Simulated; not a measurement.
Crystal: TaRu.

```
CELL_PARAMETERS angstrom
1.65412 -2.34161 0.00000
1.65412 2.34161 0.00000
0.00000 0.00000 4.16242
ATOMIC_POSITIONS crystal
Ta 0.50000 0.50000 0.50000
Ru 0.00000 0.00000 0.00000
```

The cell comes from a database or a generator and needn't be the stable form of this composition.

```yaml
Program: an electronic-structure code
Task: relaxation of cell and atoms
Functional: revPBE
Dispersion: D4
Potentials_or_basis: built-in PAW
Cutoff: "420 eV (not typed: the program's choice for these potentials)"
k_mesh: 10 × 10 × 7
Occupations: fermi-dirac, width 0.05 eV
Spin: no spin polarisation
```

At the start: volume 16.12 Å³/atom.

Problem. Where does the relaxation end?

Solution. It ends after 17 steps and the volume is 15.79 Å³/atom (-2.1 %); space group P4/mmm (No. 123, to 0.05 Å).

Step by step:
```
step  energy change (eV)  largest force (eV/Å)  volume (Å³)
   1              0.0000                0.0000        32.24
   2             -0.0099                0.0000        31.73
   3             -0.0105                0.0000        31.68
   4             -0.0140                0.0000        31.58
   5             -0.0291                0.0000        31.37
   6             -0.0806                0.0000        31.20
   7             -0.1743                0.0000        31.17
   8             -0.2765                0.0000        30.98
   9             -0.3070                0.0000        31.26
  10             -0.3086                0.0000        31.49
  11             -0.3100                0.0000        31.33
  12             -0.3100                0.0000        31.32
  13             -0.3648                0.0000        31.32
  14             -0.3846                0.0000        31.49
  15             -0.3874                0.0000        31.53
  16             -0.3875                0.0000        31.57
  17             -0.3877                0.0000        31.57
```

Final structure:
```
Ta Ru
1.0
     2.14703   -2.14740    0.00000
     2.14703    2.14740    0.00000
     0.00000    0.00000    3.42383
Ta Ru
1 1
Direct
  0.50000 0.50000 0.50000
  0.00000 0.00000 0.00000
```

Caveat: the plane-wave basis is chosen anew once the cell has moved, so the energies of steps on either side of that aren't comparable; pairwise dispersion overbinds metals, which lowers pressure and volume; the PAW data sets come from PBE, with cores solved anew for the run's functional, which leaves a small shift of forces and pressure.

The revPBE+D4 cell relaxation behind this (2 atoms in its input) needed 41 s (wall time) on 2 threads of Arm Neoverse V1, with a peak memory of 0.38 GiB. Launch command: `dft run input.yaml --threads 2 --pin off --max-ram 5632MiB --backend cpu --events-out ev --progress --plain --runs-dir out`. The host was shared, so the time is rough. The program was a development build.
